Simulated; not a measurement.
# W(100) (Im-3m bulk, slab 6 Å thick) with one adsorbed N2 in a 2 × 2 cell: what a tunnelling microscope would see, part 4 of 4

Aim: relax W(100) (Im-3m bulk, slab 6 Å thick) with one adsorbed N2 in a 2 × 2 cell, then simulate its STM images at several biases, and see how charge moves on adsorption.

DFT PBE+D3(BJ), scalar-relativistic, plane waves, PAW. The steps go on from the part before.

## (7) The slab alone, at its places under the adsorbate

The COD cell was measured well above room temperature, so it is larger than a cold one.

input.yaml

```yaml
crystal:
  lattice:
    - [6.3892, 0.0, 0.0]
    - [0.0, 6.3892, 0.0]
    - [0.0, 0.0, 29.4692001891]
  atoms:
    - { symbol: W, position: [0.25, 0.25, 0.3393373399] }
    - { symbol: W, position: [0.25, 0.75, 0.3393373399] }
    - { symbol: W, position: [0.75, 0.25, 0.3393373399] }
    - { symbol: W, position: [0.75, 0.75, 0.3393373399] }
    - { symbol: W, position: [0.0, 0.0, 0.3935396989] }
    - { symbol: W, position: [0.0, 0.5, 0.3935396989] }
    - { symbol: W, position: [0.5, 0.0, 0.3935396989] }
    - { symbol: W, position: [0.5, 0.5, 0.3935396989] }
    - { symbol: W, position: [0.2527839578, 0.25, 0.4460093881] }
    - { symbol: W, position: [0.2504320968, 0.75, 0.4452415954] }
    - { symbol: W, position: [0.7472160422, 0.25, 0.4460093881] }
    - { symbol: W, position: [0.7495679032, 0.75, 0.4452415954] }
    - { symbol: W, position: [0.0, 0.0008403261, 0.4998111072] }
    - { symbol: W, position: [0.0, 0.4991596739, 0.4998111072] }
    - { symbol: W, position: [0.5, -0.0038309398, 0.5016593991] }
    - { symbol: W, position: [0.5, 0.5038309398, 0.5016593991] }
    - { symbol: W, position: [0.2582078377, 0.25, 0.5497428231] }
    - { symbol: W, position: [0.2308962795, 0.75, 0.5477529731] }
    - { symbol: W, position: [0.7417921623, 0.25, 0.5497428231] }
    - { symbol: W, position: [0.7691037205, 0.75, 0.5477529731] }
basis:
  ecutwfc: 420.0
  fft_grid_basis: typed
kpoints:
  mp_grid: { grid: [4, 4, 1] }
hamiltonian:
  xc: pbe
  dispersion: d3bj
  pseudopotentials: { kind: paw }
scf:
  occupations: { method: gaussian, width: 0.1 }
output:
  forces: true
  eigenvalues: true
  write_density: true
  volumetric_format: npy
efield:
  axis: 3
  dipole_correction: true
  ramp_width: 0.04
```

Command:

```
> dft run input.yaml --threads 4 --pin off --max-ram 8847MiB --backend cpu --events-out ev --progress --plain --runs-dir out
```

Standard output:

```text
Warning: RAYON_NUM_THREADS=4 ignored (pool sized by the plan → 4); use --threads N
[... 8 set-up lines as earlier in the session ...]
Crystal: 20 atoms, lattice volume = 1202.988 Å³
Basis set: ecut = 420 eV, 23575 PW (Γ), exchange–correlation on 90×90×400 points (8 copies of the dense FFT grid, shifted against one another)
Bands: 168, of which v1, the nominal top of the filled ones, is band 140 counted from 1 (139 counted from 0)
[... 2 set-up lines as earlier in the session ...]
k-points: 9 of 16
[... 6 set-up lines as earlier in the session ...]
SCF iter   1: F=—  HF=-207684.731360 eV  |F-HF|=—  |Δ(HF+E_count)|=         —  Δρ=5.76e-3  dr2=2.37e0  ethr=1.77e-3  p=0.005 e·Å  D=8.07e-4 V/Å  ΔV_dip=-0.02 eV  dr2_dipole=2.00e-1  V_vac-E_F(+/−)=4.37/4.39 eV  ⟨swp⟩=10.0  Hψ=7576  notcnv=0
efield: sawtooth ramp at fractional position 0.9245 (placed from the atoms, in the widest stretch of the axis that holds none; the zero of the levels goes with the place), width 0.0400; the density the first Hamiltonian is built on has a dipole p = 0.005 e·Å; the dipole correction subtracts the counter field D = 8.07e-4 V/Å, which shifts the + side's vacuum level by -0.02 eV against the − side's; the planar-averaged density in the ramp window peaks in size at 6.5e-7 e/Å³
preconditioner: auto → LDOS  [metal: Δε(μ)=0.013 eV  Ē_g=4.225 eV  σ=0.100 eV  W_gap=0.07  n_scr=176 (ndim 8)  ℏωp=11.7 eV  f_vac=0.651  D(μ)=22.54/eV (n_scr^D=120)  β→1.0]
SCF iter   2: F=—  HF=-207684.655322 eV  |F-HF|=—  |Δ(HF+E_count)|=   7.60e-2  Δρ=4.68e-3  dr2=7.57e-1  ethr=8.47e-4  p=0.036 e·Å  D=5.37e-3 V/Å  ΔV_dip=-0.16 eV  dr2_dipole=8.46e-4  V_vac-E_F(+/−)=4.14/4.30 eV  ⟨swp⟩=2.7  Hψ=2340  notcnv=0  defer=150
SCF iter   3: F=—  HF=-207684.581990 eV  |F-HF|=—  |Δ(HF+E_count)|=   7.33e-2  Δρ=1.27e-3  dr2=6.95e-2  ethr=2.70e-4  p=0.031 e·Å  D=4.64e-3 V/Å  ΔV_dip=-0.14 eV  dr2_dipole=3.45e-3  V_vac-E_F(+/−)=4.17/4.31 eV  ⟨swp⟩=2.0  Hψ=1982  notcnv=0  defer=150
SCF iter   4: F=—  HF=-207684.578028 eV  |F-HF|=—  |Δ(HF+E_count)|=   3.96e-3  Δρ=2.72e-4  dr2=3.68e-3  ethr=2.48e-5  p=0.033 e·Å  D=4.92e-3 V/Å  ΔV_dip=-0.15 eV  dr2_dipole=5.18e-4  V_vac-E_F(+/−)=4.14/4.29 eV  ⟨swp⟩=2.1  Hψ=1893  notcnv=0  defer=150
SCF iter   5: F=—  HF=-207684.577876 eV  |F-HF|=—  |Δ(HF+E_count)|=   1.52e-4  Δρ=1.08e-4  dr2=2.81e-4  ethr=1.31e-6  p=0.033 e·Å  D=5.00e-3 V/Å  ΔV_dip=-0.15 eV  dr2_dipole=2.26e-5  V_vac-E_F(+/−)=4.13/4.28 eV  ⟨swp⟩=2.8  Hψ=1977  notcnv=0  defer=150
SCF iter   6: F=—  HF=-207684.577939 eV  |F-HF|=—  |Δ(HF+E_count)|=   6.28e-5  Δρ=3.33e-5  dr2=3.45e-5  ethr=1.00e-7  p=0.033 e·Å  D=4.95e-3 V/Å  ΔV_dip=-0.15 eV  dr2_dipole=9.67e-7  V_vac-E_F(+/−)=4.13/4.27 eV  ⟨swp⟩=2.8  Hψ=2029  notcnv=0  defer=150
SCF iter   7: F=—  HF=-207684.576837 eV  |F-HF|=—  |Δ(HF+E_count)|=   1.10e-3  Δρ=1.19e-5  dr2=3.61e-6  ethr=1.23e-8  p=0.033 e·Å  D=4.92e-3 V/Å  ΔV_dip=-0.14 eV  dr2_dipole=1.41e-7  V_vac-E_F(+/−)=4.13/4.27 eV  ⟨swp⟩=2.4  Hψ=2073  notcnv=0  defer=137
SCF iter   8: F=—  HF=-207684.576841 eV  |F-HF|=—  |Δ(HF+E_count)|=   3.27e-6  Δρ=4.15e-6  dr2=5.73e-7  ethr=1.29e-9  p=0.033 e·Å  D=4.89e-3 V/Å  ΔV_dip=-0.14 eV  dr2_dipole=7.00e-9  V_vac-E_F(+/−)=4.13/4.27 eV  ⟨swp⟩=3.1  Hψ=2561  notcnv=0  defer=137
SCF iter   9: F=-207684.576841 eV  HF=-207684.576841 eV  |F-HF|=7.53e-8  |Δ(HF+E_count)|=   2.47e-7  Δρ=1.45e-6  dr2=4.90e-8  ethr=3.57e-11  p=0.032 e·Å  D=4.88e-3 V/Å  ΔV_dip=-0.14 eV  dr2_dipole=2.35e-10  V_vac-E_F(+/−)=4.13/4.27 eV  ⟨swp⟩=15.9  Hψ=7793  notcnv=0
SCF 1 converged in 9 iterations: F = -207684.576841 eV  dr2 = 4.90e-8
SCF converged after 9 iterations
Free energy (F): -207684.576841 eV
Harris-Foulkes:  -207684.576841 eV  (|F-HF|=7.53e-8)
Internal energy: -207684.459820 eV  (E = F + TS)
E sigma→0 (E₀):  -207684.518331 eV
Entropy (-TS):   -0.117021 eV (-5.851 meV/atom)
Fermi energy:    2.931575 eV
Dipole field:    D = 0.004890 V/Å  (p = 0.032509 e·Å, saw-weighted, corrected)
Work function:   Φ+ = 4.1267 eV   Φ− = 4.2708 eV
Levels:          The Fermi level and band energies are counted from a zero that moves with the ramp; work functions are not
--- Per-component energies (eV) ---
  E_band       = -7058.100944
  E_kinetic    = 8946.801269
  E_local      = -477486.744604  (includes V_loc(G=0)·N_el)
  E_nonlocal   = 31.699009
  E_hartree    = 234341.318098
  E_xc         = -5305.915291
  E_vxc        = -4732.426330  (∫ρ·V_xc dr)
  E_paw        = -171251.074039  (= ΣΔE_a)
  E_vpaw       = -2500.077659  (= ΣTr[D̂ρ^β])
  E_aug_tail   = -0.001196  (compensation charges beyond the density's cutoff)
  E_efield     = 0.000079  (sawtooth field / dipole correction)
  E_vefield    = -0.042492  (∫n·V_field dr)
  E_ewald      = 203048.693259
  E_disp       = -9.236405  (pairwise vdW)
  E_smearing   = -0.117021  (= −TS)
  E_closure    = 0.000000  (closes the sum)
  Σ components = -207684.576841   (vs F -207684.576841, Δ=0.00e0)
--- Forces (eV/Å), atoms counted from 1 ---
  atom   1  W     -0.14251433     0.00000000     1.67741707
  atom   2  W      0.06447196     0.00000000     1.66637513
  atom   3  W      0.14251433     0.00000000     1.67741707
  atom   4  W     -0.06447196     0.00000000     1.66637513
  atom   5  W      0.00000000     0.07702161    -1.74581396
  atom   6  W      0.00000000    -0.07702161    -1.74581396
  atom   7  W      0.00000000     0.06090838    -1.66955064
  atom   8  W      0.00000000    -0.06090838    -1.66955064
  atom   9  W     -0.04852272     0.00000000    -0.02948368
  atom  10  W     -0.05005872     0.00000000     0.14646247
  atom  11  W      0.04852272     0.00000000    -0.02948368
  atom  12  W      0.05005872     0.00000000     0.14646247
  atom  13  W      0.00000000     0.39477792     0.37037679
  atom  14  W      0.00000000    -0.39477792     0.37037679
  atom  15  W      0.00000000     0.47117522     0.09077576
  atom  16  W      0.00000000    -0.47117522     0.09077576
  atom  17  W      0.38804606     0.00000000    -0.65449356
  atom  18  W     -0.27862269     0.00000000     0.14784468
  atom  19  W     -0.38804606     0.00000000    -0.65449356
  atom  20  W      0.27862269     0.00000000     0.14784468
  max |Σ_I F_I| component: 1.80e-4 eV/Å
--- Band table (eV; the first three rows and the last of 9) ---
  k-point 0: bands = ["-71.1240", "-71.0876", "-71.0839", "-71.0731", "-71.0443", "-71.0256", "-71.0255", "-71.0181", "-70.9602", "-70.9001", "-70.8970", "-70.8861", "-70.8859", "-70.8780", "-70.8621", "-70.8619", "-70.8617", "-70.8550", "-70.8520", "-70.7891", "-35.9422", "-35.9127", "-35.8957", "-35.8882", "-35.8304", "-35.8299", "-35.6669", "-35.6480", "-35.6295", "-35.6170", "-35.5628", "-35.5614", "-35.5518", "-35.5014", "-35.4930", "-35.4864", "-35.4350", "-35.4163", "-35.3493", "-35.3399", "-35.3366", "-35.3354", "-35.3117", "-35.3096", "-35.3096", "-35.2577", "-35.2556", "-35.2451", "-35.2435", "-35.1909", "-35.1601", "-35.1250", "-35.1186", "-35.0994", "-35.0773", "-35.0754", "-35.0753", "-35.0720", "-35.0643", "-35.0359", "-35.0241", "-34.9670", "-34.9606", "-34.9529", "-34.9474", "-34.8972", "-34.8922", "-34.8234", "-34.8220", "-34.8087", "-34.7945", "-34.7867", "-34.7842", "-34.7841", "-34.6966", "-34.6911", "-34.6868", "-34.6661", "-34.6494", "-34.6426", "-5.8451", "-3.9613", "-2.8942", "-2.8794", "-2.7990", "-2.7962", "-2.5606", "-2.4345", "-2.3555", "-2.2295", "-2.1822", "-2.1792", "-1.7170", "-1.3559", "-1.3194", "-1.2707", "-1.2531", "-1.2374", "-1.0076", "-0.9364", "-0.3741", "-0.3727", "-0.3297", "-0.2023", "-0.1922", "-0.0489", "-0.0401", "0.0040", "0.0419", "0.2996", "0.3052", "0.5490", "0.6109", "0.6252", "0.6452", "0.6840", "0.6950", "1.1029", "1.1112", "1.4919", "1.5676", "1.5690", "1.5831", "1.8624", "1.8643", "1.8726", "1.8808", "1.9096", "1.9167", "1.9685", "2.2321", "2.2371", "2.5928", "2.6748", "2.6897", "2.7336", "2.9015", "2.9087", "2.9253", "2.9364", "2.9592", "2.9663", "3.1475", "3.1788", "3.9434", "3.9745", "4.2069", "4.2131", "4.4160", "4.4616", "4.4735", "4.4852", "4.4998", "4.4999", "4.5394", "4.5511", "4.6344", "4.6415", "4.6972", "4.7433", "4.7848", "4.7946", "5.0960", "5.1014", "5.2155", "5.2173", "5.2886", "5.5130"]
  k-point 1: bands = ["-71.1188", "-71.0895", "-71.0871", "-71.0737", "-71.0419", "-71.0288", "-71.0245", "-71.0192", "-70.9545", "-70.9129", "-70.8999", "-70.8849", "-70.8817", "-70.8790", "-70.8650", "-70.8619", "-70.8609", "-70.8540", "-70.8395", "-70.7935", "-35.8999", "-35.8813", "-35.8552", "-35.8465", "-35.8074", "-35.7980", "-35.6841", "-35.6736", "-35.6614", "-35.6295", "-35.6184", "-35.5970", "-35.5218", "-35.5160", "-35.4754", "-35.4683", "-35.4376", "-35.4282", "-35.4105", "-35.3740", "-35.3316", "-35.3316", "-35.3203", "-35.3031", "-35.2985", "-35.2963", "-35.2738", "-35.2513", "-35.2393", "-35.2373", "-35.1911", "-35.1611", "-35.1239", "-35.1211", "-35.1121", "-35.0879", "-35.0739", "-35.0433", "-35.0096", "-34.9907", "-34.9814", "-34.9437", "-34.9289", "-34.8926", "-34.8846", "-34.8809", "-34.8743", "-34.8651", "-34.8620", "-34.8395", "-34.7975", "-34.7753", "-34.7644", "-34.7523", "-34.7148", "-34.7006", "-34.6951", "-34.6921", "-34.6684", "-34.6465", "-5.5052", "-3.7202", "-3.3962", "-2.8962", "-2.5425", "-2.4927", "-2.4124", "-2.2425", "-2.2412", "-2.1822", "-2.0212", "-1.9643", "-1.6101", "-1.4218", "-1.2991", "-1.2400", "-1.1826", "-1.0301", "-0.9610", "-0.7549", "-0.7279", "-0.4398", "-0.2971", "-0.2456", "-0.1767", "-0.1301", "-0.0826", "-0.0065", "0.0381", "0.1478", "0.1752", "0.4158", "0.4339", "0.6174", "0.7258", "0.8518", "0.8971", "1.2050", "1.2449", "1.2872", "1.3100", "1.3692", "1.3921", "1.4382", "1.5556", "1.5681", "1.6703", "1.7987", "1.8088", "2.2354", "2.2593", "2.2733", "2.3390", "2.4807", "2.5070", "2.5286", "2.6573", "2.8655", "3.0320", "3.1371", "3.1532", "3.1826", "3.2591", "3.4980", "3.5475", "3.7048", "3.7103", "3.7551", "3.8097", "3.8504", "4.0456", "4.1913", "4.2057", "4.2732", "4.3681", "4.4572", "4.4589", "4.5637", "4.6883", "4.7488", "4.7722", "4.8560", "4.8854", "5.0084", "5.0731", "5.1062", "5.1483", "5.3248"]
  k-point 2: bands = ["-71.1093", "-71.0994", "-71.0864", "-71.0743", "-71.0367", "-71.0350", "-71.0225", "-71.0212", "-70.9419", "-70.9324", "-70.8997", "-70.8821", "-70.8821", "-70.8733", "-70.8718", "-70.8621", "-70.8590", "-70.8559", "-70.8260", "-70.8004", "-35.8023", "-35.8009", "-35.7946", "-35.7886", "-35.7657", "-35.7564", "-35.7523", "-35.7483", "-35.7465", "-35.7284", "-35.6277", "-35.5540", "-35.5113", "-35.5002", "-35.4971", "-35.4844", "-35.4506", "-35.4491", "-35.4426", "-35.4321", "-35.3410", "-35.3408", "-35.3393", "-35.3275", "-35.2649", "-35.2494", "-35.2431", "-35.2332", "-35.2319", "-35.2235", "-35.2230", "-35.2186", "-35.1710", "-35.1505", "-35.1131", "-35.1055", "-35.1032", "-35.1032", "-34.9391", "-34.9378", "-34.9005", "-34.8991", "-34.8984", "-34.8913", "-34.8715", "-34.8678", "-34.8547", "-34.8515", "-34.8469", "-34.8340", "-34.7968", "-34.7897", "-34.7833", "-34.7537", "-34.7410", "-34.7383", "-34.7159", "-34.6961", "-34.6815", "-34.6448", "-4.5924", "-4.5652", "-3.2047", "-3.1906", "-2.1563", "-2.1110", "-2.0826", "-2.0646", "-1.8830", "-1.8757", "-1.6954", "-1.6096", "-1.6004", "-1.5779", "-1.3405", "-1.3192", "-1.1911", "-1.1538", "-1.1306", "-1.1062", "-0.9036", "-0.8912", "-0.2044", "-0.1727", "0.0548", "0.0607", "0.1056", "0.1358", "0.2142", "0.2270", "0.3110", "0.3170", "0.5126", "0.5419", "0.6829", "0.6914", "0.8287", "0.8296", "0.9771", "1.0083", "1.1787", "1.1870", "1.2526", "1.2789", "1.3442", "1.3853", "1.6705", "1.7378", "1.8595", "1.8676", "2.1200", "2.1539", "2.1591", "2.1741", "2.2556", "2.3105", "2.3685", "2.3727", "2.8909", "2.9378", "3.3615", "3.3883", "3.5608", "3.5649", "3.5923", "3.5978", "3.6392", "3.6428", "3.7480", "3.8331", "4.0387", "4.0390", "4.1227", "4.1406", "4.2450", "4.2678", "4.3473", "4.3553", "4.4345", "4.4394", "4.5934", "4.6277", "4.6915", "4.7012", "5.1507", "5.1517", "5.2456", "5.2915"]
  k-point 8: bands = ["-71.0987", "-71.0972", "-71.0870", "-71.0868", "-71.0300", "-71.0299", "-71.0285", "-71.0284", "-70.9318", "-70.9205", "-70.9172", "-70.8978", "-70.8780", "-70.8769", "-70.8763", "-70.8757", "-70.8402", "-70.8345", "-70.8277", "-70.8080", "-35.7850", "-35.7463", "-35.7367", "-35.7332", "-35.7205", "-35.7179", "-35.7119", "-35.7066", "-35.6503", "-35.6393", "-35.6290", "-35.6284", "-35.5466", "-35.5246", "-35.5185", "-35.5104", "-35.4976", "-35.4824", "-35.4816", "-35.4667", "-35.4244", "-35.4207", "-35.4001", "-35.3947", "-35.2394", "-35.2366", "-35.2365", "-35.2354", "-35.2271", "-35.2248", "-35.2215", "-35.2163", "-35.1970", "-35.1948", "-35.1885", "-35.1847", "-35.0040", "-34.9941", "-34.9830", "-34.9781", "-34.8974", "-34.8936", "-34.8821", "-34.8751", "-34.8614", "-34.8586", "-34.8585", "-34.8557", "-34.8248", "-34.8223", "-34.8218", "-34.8210", "-34.7486", "-34.7410", "-34.7395", "-34.7393", "-34.6813", "-34.6792", "-34.6710", "-34.6564", "-3.5671", "-3.5451", "-3.5425", "-3.5317", "-2.1075", "-2.0781", "-2.0776", "-2.0701", "-1.1761", "-1.1700", "-1.1553", "-1.1547", "-1.0943", "-1.0076", "-0.9984", "-0.9928", "-0.7377", "-0.6344", "-0.5895", "-0.5707", "-0.5593", "-0.5414", "-0.5134", "-0.4942", "-0.3406", "-0.3100", "-0.2290", "-0.1860", "0.1372", "0.1475", "0.1931", "0.1935", "0.2989", "0.3103", "0.3198", "0.3366", "0.4574", "0.4810", "0.4848", "0.4867", "0.5037", "0.5510", "0.5541", "0.5642", "0.9190", "0.9719", "1.0028", "1.0130", "1.0253", "1.0424", "1.2145", "1.2284", "2.3479", "2.4495", "2.4691", "2.5233", "2.7203", "2.7246", "2.7266", "2.7280", "2.7309", "2.7532", "2.8233", "2.9041", "2.9586", "2.9742", "3.0344", "3.1028", "3.6663", "3.7442", "3.8400", "3.8764", "4.2015", "4.2298", "4.2805", "4.3594", "4.8983", "4.9128", "4.9544", "4.9698", "5.0865", "5.0965", "5.1337", "5.1399", "5.3280", "5.3393", "5.3457", "5.3555"]
```

Run time: 58 s. Hardware: 4 threads of Arm Neoverse V2, shared host; peak memory 3.8 GiB.

From the log: work function 4.13 eV (top face), 4.27 eV (bottom face); dipole along +c 0.033 e·Å per cell.

## (8) The adsorbate layer alone

input.yaml

```yaml
crystal:
  lattice:
    - [6.3892, 0.0, 0.0]
    - [0.0, 6.3892, 0.0]
    - [0.0, 0.0, 29.4692001891]
  atoms:
    - { symbol: "N", position: [0.0, 0.25, 0.6026024765] }
    - { symbol: "N", position: [0.0, 0.25, 0.641570661] }
basis:
  ecutwfc: 420.0
  fft_grid_basis: typed
kpoints:
  mp_grid: { grid: [4, 4, 1] }
hamiltonian:
  xc: pbe
  dispersion: d3bj
  pseudopotentials: { kind: paw }
scf:
  occupations: { method: gaussian, width: 0.1 }
output:
  forces: true
  eigenvalues: true
  write_density: true
  volumetric_format: npy
efield:
  axis: 3
  dipole_correction: true
  ramp_width: 0.04
```

Command:

```
> dft run input.yaml --threads 4 --pin off --max-ram 8847MiB --backend cpu --events-out ev --progress --plain --runs-dir out
```

Standard output, shortened:

```text
Warning: RAYON_NUM_THREADS=4 ignored (pool sized by the plan → 4); use --threads N
[...]
[... 3 set-up lines as earlier in the session ...]
[...]
Crystal: 2 atoms, lattice volume = 1202.988 Å³
Basis set: ecut = 420 eV, 23575 PW (Γ), exchange–correlation on 90×90×400 points (8 copies of the dense FFT grid, shifted against one another)
[...]
Work function:   Φ+ = 6.4565 eV   Φ− = 6.4564 eV
Levels:          The Fermi level and band energies are counted from a zero that moves with the ramp; work functions are not
[...]
--- Forces (eV/Å), atoms counted from 1 ---
  atom   1  N      0.00000000     0.00000000     5.51557213
  atom   2  N     -0.00000000     0.00000000    -5.51552179
[...]
--- Band table (eV; the first three rows and the last of 6) ---
  k-point 0: bands = ["-27.3796", "-13.7431", "-11.1315", "-11.1315", "-10.1123", "-2.4110", "-2.4110", "-0.4793", "0.1344"]
[...]
```

It took 2.6 s on 4 threads of Arm Neoverse V2, shared host; peak memory 0.96 GiB.

From the log: gap on the mesh 7.67 eV.

## (9) Density difference of adsorption

Slab with adsorbate less slab and adsorbate layer alone, all at the adsorbed geometry (valence pseudo-densities).

About 0.04 electrons move from the surface to the adsorbate side of the mid-plane, and 0.55 electrons are displaced in all. The induced dipole is −0.08 e Å per cell along the outward normal.

The interaction energy at fixed geometry is −0.78 eV per adsorbate: chemisorption. The adsorbate kept the symmetry of its starting site, which needn't be the most stable one. The top face's vacuum level stands 4.48 eV above the Fermi level with the adsorbate and 4.13 eV for the slab alone at the same geometry (+0.35 eV).

## (10) Outcome

What follows sums up all 4 parts.

```
                                 quantity         value
                  work function, top face       4.48 eV
              gap of the slab on its mesh  none (metal)
     corrugation at −0.25 V, tip 3.5 Å up         51 pm
     corrugation at +0.25 V, tip 4.5 Å up         42 pm
     interaction energy at fixed geometry      -0.78 eV
height of the adsorbate over the top atom        1.56 Å
```

In words: At −0.25 V the brightest spots lie over the top W atoms next to the adsorbate; the darkest points are over the N atoms of the adsorbate. At +0.25 V the brightest spots lie over the top W atoms next to the adsorbate; the darkest points are over the N atoms of the adsorbate. The interaction energy at fixed geometry is −0.78 eV per adsorbate: chemisorption. The adsorbate kept the symmetry of its starting site, which needn't be the most stable one. The model has an s-wave tip and no tip-sample forces.

